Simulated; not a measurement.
# ScAl3: a frozen normal mode

The task, for ScAl3: freeze in mode 12 at growing amplitude.

Method: DFT PBEsol, scalar-relativistic, plane waves, PAW.

2 further runs of the same task are left out: 2 set aside as unsound or not needed. Runs told in other sessions of the task aren't counted.

**1. The starting structure**

It takes space group Pm-3m (No. 221, cubic). The conventional cell has a = 4.071 Å, b = 4.071 Å, c = 4.071 Å, α = 90.00°, β = 90.00°, γ = 90.00°. Sc (site symmetry m-3m) is surrounded by 12 Al at 2.88 Å. Al (site symmetry 4/mmm) has 8 Al at 2.88 Å and 4 Sc at 2.88 Å in its first shell of neighbours.

Structure file:

```cif
data_structure
_symmetry_space_group_name_H-M 'Pm-3m'
_symmetry_Int_Tables_number 221
_cell_length_a 4.0713
_cell_length_b 4.0713
_cell_length_c 4.0713
_cell_angle_alpha 90.000
_cell_angle_beta 90.000
_cell_angle_gamma 90.000
_cell_volume 67.48
loop_
_atom_site_label
_atom_site_type_symbol
_atom_site_symmetry_multiplicity
_atom_site_Wyckoff_symbol
_atom_site_fract_x
_atom_site_fract_y
_atom_site_fract_z
_atom_site_occupancy
Sc1 Sc 1 a 0.00000 0.00000 0.00000 1
Al1 Al 3 c 0.50000 0.00000 0.50000 1
```

It goes back to an entry of the Materials Project.

It is built from the cell relaxed beforehand with the same method (16.87 Å³/atom).

**2. Zero of energy**

The cell is repeated 2 times, 8 atoms in all. The reference gives a free energy of -7373.8257 eV, pressure 0.01 GPa, largest force 0.000 eV/Å and gap on the mesh none (metal). It was computed beforehand with the settings of the runs below.

**3. The scan: a frozen normal mode**

Mode 12 of the phonon run on this cell, counted from the lowest, is frozen in: each atom moves by x times its row below, so x is the largest displacement.

```
atom      ux      uy     uz
 Sc1   0.450   0.450  0.000
 Sc2   0.450   0.450  0.000
 Al3   0.121  -0.993  0.000
 Al4   0.121  -0.993  0.000
 Al5  -0.993   0.121  0.000
 Al6  -0.993   0.121  0.000
 Al7   0.121   0.121  0.000
 Al8   0.121   0.121  0.000
```

**4. Point x = -0.200 Å**

File input.yaml:

```yaml
crystal:
  lattice:
    - [-4.0712986161, 0.0, -4.0712986161]
    - [0.0, -4.0712986161, -4.0712986161]
    - [-4.0712986161, -4.0712986161, 0.0]
  atoms:
    - { symbol: Sc, position: [0.0, 0.0, 0.0221210545] }
    - { symbol: Sc, position: [0.5, 0.5, 0.5221210545] }
    - { symbol: Al, position: [0.0273574314, 0.4726425686, 0.4785950226] }
    - { symbol: Al, position: [0.5273574314, -0.0273574314, -0.0214049774] }
    - { symbol: Al, position: [-0.0273574314, 0.5273574314, -0.0214049774] }
    - { symbol: Al, position: [0.4726425686, 0.0273574314, 0.4785950226] }
    - { symbol: Al, position: [0.5, 0.5, 0.0059524539] }
    - { symbol: Al, position: [1.0, 1.0, 0.5059524539] }
basis:
  ecutwfc: 420
kpoints:
  mp_grid: { grid: [10, 10, 10] }
hamiltonian:
  xc: pbesol
scf:
  occupations: { method: gaussian, width: 0.15 }
output:
  forces: true
  stress: true
  eigenvalues: true
  write_density: true
  write_potential: true
  elf: true
  volumetric_format: npy
```

Command:

```sh
$ dft run input.yaml --threads 2 --pin off --max-ram 5120MiB --backend cpu --events-out ev --progress --plain --runs-dir out
```

The program printed:

```text
Warning: RAYON_NUM_THREADS=2 ignored (pool sized by the plan → 2); use --threads N
Engine: dft, aarch64-unknown-linux-gnu
Pseudopotentials: kind: paw
Pseudopotential: Sc, paw, valence charge 11, recommended cutoff 420 eV (normal), Sc.paw
Pseudopotential: Al, paw, valence charge 3, recommended cutoff 420 eV (normal), Al.paw
Functional definition: PBEsol
  exchange = pbesol_x
  correlation = pbesol_c
Crystal: 8 atoms, lattice volume = 134.967 Å³
Basis set: ecut = 420 eV, 2685 PW (Γ), exchange–correlation on 80×80×80 points (8 copies of the dense FFT grid, shifted against one another)
Bands: 28, of which v1, the nominal top of the filled ones, is band 20 counted from 1 (19 counted from 0)
Symmetry: 8 space group operations
Space group: Amm2 (ITA 38), of the structure as read, at distance tolerance 5.1e-5 Å
k-points: 171 of 1000 (time reversal used)
Non-local potential: Sc, projectors of the file, l = 0: 3, l = 1: 2, l = 2: 3, l = 3: 1
Non-local potential: Al, projectors of the file, l = 0: 2, l = 1: 2, l = 2: 1
PAW form: soft (Blöchl's): semilocal exchange-correlation on the pseudo side does not see the compensation charge
PAW frozen core: Sc, regenerated for the run's functional, and the local potential with it (the file was generated under x = pbe(κ = 0.804, μ = 0.2195149727645171), c = pbe(β = 0.06672455060314922))
PAW frozen core: Al, regenerated for the run's functional, and the local potential with it (the file was generated under x = pbe(κ = 0.804, μ = 0.2195149727645171), c = pbe(β = 0.06672455060314922))
PAW one-centre angular grid: Sc, 590 points (default); XC on 64 Gauss nodes
PAW one-centre angular grid: Al, 110 points (default); XC on 64 Gauss nodes
Initial density: superposition of atomic densities (neutral atoms: chi_scale 0, normalization atom), corrected by the library's trained network
Initial wavefunctions: pseudopotential atomic-orbital guess
Functional: x = pbesol(κ = 0.804, μ = 0.12345679012345678), c = pbesol(β = 0.046)
SCF iter   1: F=—  HF=-7373.171931 eV  |F-HF|=—  |Δ(HF+E_count)|=         —  Δρ=3.10e-3  dr2=3.17e-2  ethr=1.77e-3  ⟨swp⟩=6.2  Hψ=23988  notcnv=0
preconditioner: auto → Kerker (q_TF=auto, 2.228 Å⁻¹)  [metal: Δε(μ)=0.018 eV  Ē_g=5.559 eV  σ=0.150 eV  W_gap=0.07  n_scr=26 (ndim 8)  ℏωp=15.7 eV  f_vac=0.000  D(μ)=2.71/eV (n_scr^D=14)]
SCF iter   2: F=—  HF=-7373.166262 eV  |F-HF|=—  |Δ(HF+E_count)|=   5.67e-3  Δρ=1.89e-3  dr2=9.06e-3  ethr=7.92e-5  ⟨swp⟩=1.0  Hψ=6160  notcnv=0
SCF iter   3: F=—  HF=-7373.163754 eV  |F-HF|=—  |Δ(HF+E_count)|=   2.51e-3  Δρ=5.08e-4  dr2=8.00e-4  ethr=2.26e-5  ⟨swp⟩=2.6  Hψ=7985  notcnv=0
SCF iter   4: F=—  HF=-7373.163570 eV  |F-HF|=—  |Δ(HF+E_count)|=   1.84e-4  Δρ=1.14e-4  dr2=2.14e-5  ethr=2.00e-6  ⟨swp⟩=2.1  Hψ=6091  notcnv=0
SCF iter   5: F=—  HF=-7373.163616 eV  |F-HF|=—  |Δ(HF+E_count)|=   4.58e-5  Δρ=2.93e-5  dr2=1.15e-6  ethr=5.36e-8  ⟨swp⟩=2.0  Hψ=6088  notcnv=0
SCF iter   6: F=-7373.163616 eV  HF=-7373.163616 eV  |F-HF|=1.06e-8  |Δ(HF+E_count)|=   1.60e-7  Δρ=5.16e-6  dr2=2.74e-8  ethr=2.50e-10  ⟨swp⟩=11.5  Hψ=31044  notcnv=0
SCF 1 converged in 6 iterations: F = -7373.163616 eV  dr2 = 2.74e-8
SCF converged after 6 iterations
Free energy (F): -7373.163616 eV
Harris-Foulkes:  -7373.163616 eV  (|F-HF|=1.06e-8)
Internal energy: -7373.132036 eV  (E = F + TS)
E sigma→0 (E₀):  -7373.147826 eV
Entropy (-TS):   -0.031580 eV (-3.947 meV/atom)
Fermi energy:    9.291987 eV
--- Per-component energies (eV) ---
  E_band       = -246.545372
  E_kinetic    = 668.975309
  E_local      = -2002.546132  (includes V_loc(G=0)·N_el)
  E_nonlocal   = 233.467367
  E_hartree    = 773.920287
  E_xc         = -447.134975
  E_vxc        = -437.382592  (∫ρ·V_xc dr)
  E_paw        = -4594.930482  (= ΣΔE_a)
  E_vpaw       = -256.898713  (= ΣTr[D̂ρ^β])
  E_aug_tail   = 0.000004  (compensation charges beyond the density's cutoff)
  E_ewald      = -2005.256298
  E_core_change = 0.372884  (= ΣΔE_core)
  E_smearing   = -0.031580  (= −TS)
  E_closure    = 0.000000  (closes the sum)
  Σ components = -7373.163616   (vs F -7373.163616, Δ=0.00e0)
--- Forces (eV/Å), atoms counted from 1 ---
  atom   1  Sc     0.83352838     0.83352838    -0.00000000
  atom   2  Sc     0.83352838     0.83352838    -0.00000000
  atom   3  Al     0.33213165    -1.30269865    -0.00000000
  atom   4  Al     0.33213165    -1.30269865     0.00000000
  atom   5  Al    -1.30269865     0.33213165     0.00000000
  atom   6  Al    -1.30269865     0.33213165     0.00000000
  atom   7  Al     0.13704290     0.13704290     0.00000000
  atom   8  Al     0.13704290     0.13704290     0.00000000
  max |Σ_I F_I| component: 8.57e-6 eV/Å
--- Stress (GPa, compression-positive) ---
        2.320563      -2.186663       0.000000
       -2.186663       2.320563       0.000000
       -0.000000      -0.000000       1.643259
  P = ⅓ Tr σ = 2.0948 GPa (20.948 kbar)
--- Band table (eV; the first three rows and the last of 171) ---
  k-point 0: bands = ["-39.4501", "-39.4461", "-18.2842", "-18.2732", "-18.2723", "-18.2590", "-18.2483", "-18.2471", "-0.8357", "3.9527", "4.3064", "4.5285", "5.0488", "6.3560", "6.4578", "6.5348", "6.6788", "6.7019", "7.3789", "7.4278", "7.5229", "10.2725", "10.2939", "10.5604", "10.5620", "10.6484", "11.9207", "11.9359"]
  k-point 1: bands = ["-39.4499", "-39.4462", "-18.2838", "-18.2727", "-18.2718", "-18.2598", "-18.2490", "-18.2478", "-0.7669", "3.5394", "4.3682", "4.5332", "5.2686", "6.3362", "6.3835", "6.4390", "6.5058", "6.6521", "7.1621", "7.8111", "7.9063", "10.4290", "10.4768", "10.5050", "10.5480", "10.8339", "11.9279", "11.9408"]
  k-point 2: bands = ["-39.4496", "-39.4464", "-18.2824", "-18.2712", "-18.2701", "-18.2620", "-18.2510", "-18.2497", "-0.5625", "2.8503", "4.4205", "4.5557", "5.3951", "5.8515", "5.9136", "6.6680", "6.6783", "6.7491", "7.1219", "8.4332", "8.5229", "10.2603", "10.2746", "10.6632", "11.0289", "11.5874", "11.9320", "11.9389"]
  k-point 170: bands = ["-39.4486", "-39.4473", "-18.2887", "-18.2826", "-18.2769", "-18.2563", "-18.2444", "-18.2429", "1.0269", "1.8960", "2.1697", "3.6928", "3.8165", "5.0660", "7.6141", "7.6273", "7.8512", "8.7003", "8.7637", "10.1655", "10.2407", "10.2860", "10.3065", "10.3142", "10.4677", "10.8821", "11.3341", "11.5115"]
```

Wall time 37 s (2 threads of Arm Neoverse V2, shared host); peak memory 0.73 GiB.

Density in a lattice plane of the grid's cell (edges 5.76 and 5.76 Å, at 0.000 of the third edge), which holds Sc and Al.

Values in e/Å³, 12 rows by 12 columns:
```
3.23 3.69 0.92 0.19 0.20 0.20 0.09 0.08 0.20 0.20 0.17 0.62
0.28 0.52 0.33 0.17 0.17 0.22 0.21 0.17 0.23 0.24 0.19 0.16
0.17 0.16 0.16 0.17 0.18 0.20 0.21 0.21 0.23 0.25 0.23 0.20
0.20 0.20 0.19 0.20 0.21 0.20 0.21 0.19 0.18 0.22 0.24 0.20
0.09 0.20 0.23 0.24 0.20 0.10 0.13 0.19 0.17 0.19 0.20 0.10
0.06 0.10 0.24 0.25 0.22 0.08 0.07 0.14 0.19 0.18 0.21 0.11
0.11 0.11 0.20 0.22 0.23 0.17 0.08 0.11 0.20 0.18 0.19 0.21
0.23 0.21 0.21 0.19 0.18 0.21 0.21 0.20 0.22 0.18 0.17 0.20
0.20 0.20 0.19 0.18 0.17 0.19 0.21 0.22 0.20 0.18 0.21 0.24
1.05 0.26 0.17 0.18 0.19 0.19 0.21 0.20 0.17 0.19 0.64 1.74
6.19 1.97 0.23 0.18 0.21 0.14 0.13 0.20 0.18 0.17 0.95 5.25
7.41 5.40 0.70 0.19 0.22 0.11 0.07 0.10 0.21 0.17 0.36 3.87
```
Columns run along the first of these edges and rows up along the second, over one cell in 12 and 12 even steps from the bottom left corner. Atoms in the plane (fractional): Sc at (1.00, 0.02), Al at (0.00, 0.51).

ELF in the same plane.

Values, 12 rows by 12 columns:
```
0.72 0.72 0.47 0.15 0.59 0.49 0.07 0.03 0.39 0.58 0.20 0.33
0.13 0.29 0.16 0.15 0.50 0.71 0.56 0.29 0.57 0.72 0.56 0.21
0.33 0.20 0.19 0.32 0.53 0.66 0.69 0.64 0.67 0.74 0.71 0.56
0.44 0.55 0.56 0.59 0.52 0.54 0.63 0.59 0.58 0.66 0.65 0.43
0.02 0.42 0.71 0.72 0.39 0.04 0.15 0.54 0.56 0.60 0.46 0.04
0.22 0.07 0.64 0.74 0.55 0.04 0.17 0.16 0.62 0.63 0.62 0.09
0.04 0.05 0.46 0.66 0.67 0.29 0.03 0.06 0.60 0.63 0.67 0.57
0.63 0.58 0.63 0.60 0.58 0.63 0.55 0.50 0.61 0.51 0.41 0.54
0.24 0.54 0.67 0.63 0.56 0.59 0.68 0.71 0.60 0.26 0.12 0.13
0.49 0.15 0.40 0.63 0.63 0.54 0.63 0.66 0.50 0.15 0.35 0.65
0.48 0.62 0.13 0.50 0.60 0.15 0.16 0.53 0.52 0.15 0.47 0.63
0.07 0.60 0.36 0.27 0.60 0.06 0.17 0.03 0.51 0.31 0.17 0.70
```
Columns run along the first of these edges and rows up along the second, over one cell in 12 and 12 even steps from the bottom left corner. Atoms in the plane (fractional): Sc at (1.00, 0.02), Al at (0.00, 0.51).

Both are smooth fields of the valence electrons: close to the nuclei they are not physical.

Maxima of ELF outside the ion cores: 0.79 on the Al–Al line, 1.3 Å from Al; 0.72 beside Al, off the lines to its neighbours, 1.1 Å from Al.

**5. x = 0.150 Å**

File input.yaml:

```yaml
crystal:
  lattice:
    - [-4.0712986161, 0.0, -4.0712986161]
    - [0.0, -4.0712986161, -4.0712986161]
    - [-4.0712986161, -4.0712986161, 0.0]
  atoms:
    - { symbol: Sc, position: [0.0, 0.0, -0.0165907909] }
    - { symbol: Sc, position: [0.5, 0.5, 0.4834092091] }
    - { symbol: Al, position: [-0.0205180735, 0.5205180735, 0.5160537331] }
    - { symbol: Al, position: [0.4794819265, 0.0205180735, 0.0160537331] }
    - { symbol: Al, position: [0.0205180735, 0.4794819265, 0.0160537331] }
    - { symbol: Al, position: [0.5205180735, -0.0205180735, 0.5160537331] }
    - { symbol: Al, position: [0.5, 0.5, -0.0044643404] }
    - { symbol: Al, position: [1.0, 1.0, 0.4955356596] }
basis:
  ecutwfc: 420
kpoints:
  mp_grid: { grid: [10, 10, 10] }
hamiltonian:
  xc: pbesol
scf:
  occupations: { method: gaussian, width: 0.15 }
output:
  forces: true
  stress: true
  eigenvalues: true
```

Command:

```sh
$ dft run input.yaml --threads 2 --pin off --max-ram 5120MiB --backend cpu --events-out ev --progress --plain --runs-dir out
```

The program printed, shortened:

```text
Warning: RAYON_NUM_THREADS=2 ignored (pool sized by the plan → 2); use --threads N
[...]
[... 4 set-up lines as earlier in the session ...]
[...]
Crystal: 8 atoms, lattice volume = 134.967 Å³
Basis set: ecut = 420 eV, 2685 PW (Γ), exchange–correlation on 80×80×80 points (8 copies of the dense FFT grid, shifted against one another)
Bands: 28, of which v1, the nominal top of the filled ones, is band 20 counted from 1 (19 counted from 0)
[... 2 set-up lines as earlier in the session ...]
k-points: 171 of 1000 (time reversal used)
[...]
SCF converged after 6 iterations
Free energy (F): -7373.460069 eV
[...]
E sigma→0 (E₀):  -7373.445261 eV
Entropy (-TS):   -0.029616 eV (-3.702 meV/atom)
Fermi energy:    9.306390 eV
[...]
--- Forces (eV/Å), atoms counted from 1 ---
  atom   1  Sc    -0.64041316    -0.64041316     0.00000000
  atom   2  Sc    -0.64041316    -0.64041316     0.00000000
  atom   3  Al    -0.18584070     0.93070984     0.00000000
  atom   4  Al    -0.18584070     0.93070984    -0.00000000
  atom   5  Al     0.93070984    -0.18584070    -0.00000000
  atom   6  Al     0.93070984    -0.18584070    -0.00000000
  atom   7  Al    -0.10445643    -0.10445643     0.00000000
  atom   8  Al    -0.10445643    -0.10445643     0.00000000
[...]
--- Stress (GPa, compression-positive) ---
        1.286547      -1.213008      -0.000000
       -1.213008       1.286547      -0.000000
        0.000000      -0.000000       0.932416
  P = ⅓ Tr σ = 1.1685 GPa (11.685 kbar)
--- Band table (eV; the first three rows and the last of 171) ---
[... band rows left out ...]
[...]
```

Wall time 28 s (2 threads of Arm Neoverse V2, shared host); peak memory 0.73 GiB.

**6. x = -0.100 Å**

File input.yaml:

```yaml
crystal:
  lattice:
    - [-4.0712986161, 0.0, -4.0712986161]
    - [0.0, -4.0712986161, -4.0712986161]
    - [-4.0712986161, -4.0712986161, 0.0]
  atoms:
    - { symbol: Sc, position: [0.0, 0.0, 0.0110605272] }
    - { symbol: Sc, position: [0.5, 0.5, 0.5110605272] }
    - { symbol: Al, position: [0.0136787157, 0.4863212843, 0.4892975113] }
    - { symbol: Al, position: [0.5136787157, -0.0136787157, -0.0107024887] }
    - { symbol: Al, position: [-0.0136787157, 0.5136787157, -0.0107024887] }
    - { symbol: Al, position: [0.4863212843, 0.0136787157, 0.4892975113] }
    - { symbol: Al, position: [0.5, 0.5, 0.002976227] }
    - { symbol: Al, position: [1.0, 1.0, 0.502976227] }
basis:
  ecutwfc: 420
kpoints:
  mp_grid: { grid: [10, 10, 10] }
hamiltonian:
  xc: pbesol
scf:
  occupations: { method: gaussian, width: 0.15 }
output:
  forces: true
  stress: true
  eigenvalues: true
```

Command:

```sh
$ dft run input.yaml --threads 2 --pin off --max-ram 5120MiB --backend cpu --events-out ev --progress --plain --runs-dir out
```

The program printed, shortened:

```text
Warning: RAYON_NUM_THREADS=2 ignored (pool sized by the plan → 2); use --threads N
[...]
[... 4 set-up lines as earlier in the session ...]
[...]
Crystal: 8 atoms, lattice volume = 134.967 Å³
Basis set: ecut = 420 eV, 2685 PW (Γ), exchange–correlation on 80×80×80 points (8 copies of the dense FFT grid, shifted against one another)
Bands: 28, of which v1, the nominal top of the filled ones, is band 20 counted from 1 (19 counted from 0)
[... 2 set-up lines as earlier in the session ...]
k-points: 171 of 1000 (time reversal used)
[...]
SCF converged after 6 iterations
Free energy (F): -7373.665293 eV
[...]
E sigma→0 (E₀):  -7373.651114 eV
Entropy (-TS):   -0.028359 eV (-3.545 meV/atom)
Fermi energy:    9.316006 eV
[...]
--- Forces (eV/Å), atoms counted from 1 ---
  atom   1  Sc     0.43436814     0.43436814    -0.00000000
  atom   2  Sc     0.43436814     0.43436814    -0.00000000
  atom   3  Al     0.09435629    -0.59915870    -0.00000000
  atom   4  Al     0.09435629    -0.59915870    -0.00000000
  atom   5  Al    -0.59915870     0.09435629     0.00000000
  atom   6  Al    -0.59915870     0.09435629    -0.00000000
  atom   7  Al     0.07043278     0.07043278     0.00000000
  atom   8  Al     0.07043278     0.07043278     0.00000000
[...]
--- Stress (GPa, compression-positive) ---
        0.568658      -0.533572       0.000000
       -0.533572       0.568658       0.000000
        0.000000       0.000000       0.419863
  P = ⅓ Tr σ = 0.5191 GPa (5.191 kbar)
--- Band table (eV; the first three rows and the last of 171) ---
[... band rows left out ...]
[...]
```

Wall time 28 s (2 threads of Arm Neoverse V2, shared host); peak memory 0.73 GiB.

**7. At x = 0.050 Å**

File input.yaml:

```yaml
crystal:
  lattice:
    - [-4.0712986161, 0.0, -4.0712986161]
    - [0.0, -4.0712986161, -4.0712986161]
    - [-4.0712986161, -4.0712986161, 0.0]
  atoms:
    - { symbol: Sc, position: [0.0, 0.0, -0.0055302636] }
    - { symbol: Sc, position: [0.5, 0.5, 0.4944697364] }
    - { symbol: Al, position: [-0.0068393578, 0.5068393578, 0.5053512444] }
    - { symbol: Al, position: [0.4931606422, 0.0068393578, 0.0053512444] }
    - { symbol: Al, position: [0.0068393578, 0.4931606422, 0.0053512444] }
    - { symbol: Al, position: [0.5068393578, -0.0068393578, 0.5053512444] }
    - { symbol: Al, position: [0.5, 0.5, -0.0014881135] }
    - { symbol: Al, position: [1.0, 1.0, 0.4985118865] }
basis:
  ecutwfc: 420
kpoints:
  mp_grid: { grid: [10, 10, 10] }
hamiltonian:
  xc: pbesol
scf:
  occupations: { method: gaussian, width: 0.15 }
output:
  forces: true
  stress: true
  eigenvalues: true
```

Command:

```sh
$ dft run input.yaml --threads 2 --pin off --max-ram 5120MiB --backend cpu --events-out ev --progress --plain --runs-dir out
```

The program printed, shortened:

```text
[...]
SCF converged after 6 iterations
Free energy (F): -7373.785903 eV
[...]
E sigma→0 (E₀):  -7373.772072 eV
Entropy (-TS):   -0.027663 eV (-3.458 meV/atom)
Fermi energy:    9.321349 eV
[...]
--- Forces (eV/Å), atoms counted from 1 ---
  atom   1  Sc    -0.21943994    -0.21943994     0.00000000
  atom   2  Sc    -0.21943994    -0.21943994     0.00000000
  atom   3  Al    -0.03843158     0.29332839    -0.00000000
  atom   4  Al    -0.03843158     0.29332839    -0.00000000
  atom   5  Al     0.29332839    -0.03843158     0.00000000
  atom   6  Al     0.29332839    -0.03843158     0.00000000
  atom   7  Al    -0.03545516    -0.03545516     0.00000000
  atom   8  Al    -0.03545516    -0.03545516     0.00000000
[...]
--- Stress (GPa, compression-positive) ---
        0.146255      -0.132550       0.000000
       -0.132550       0.146255      -0.000000
        0.000000      -0.000000       0.110350
  P = ⅓ Tr σ = 0.1343 GPa (1.343 kbar)
--- Band table (eV; the first three rows and the last of 171) ---
  k-point 0: bands = ["-39.4051", "-39.4011", "-18.2355", "-18.2348", "-18.2348", "-18.2100", "-18.2094", "-18.2093", "-0.7756", "4.4330", "4.4833", "4.4982", "4.8357", "6.3475", "6.3549", "6.3591", "6.6662", "6.6676", "7.4888", "7.4918", "7.4981", "10.2515", "10.5100", "10.6060", [...]
[...]
```

Run time: 28 s. Hardware: 2 threads of Arm Neoverse V2, shared host; peak memory 0.73 GiB.

[end of part 1 of 2]
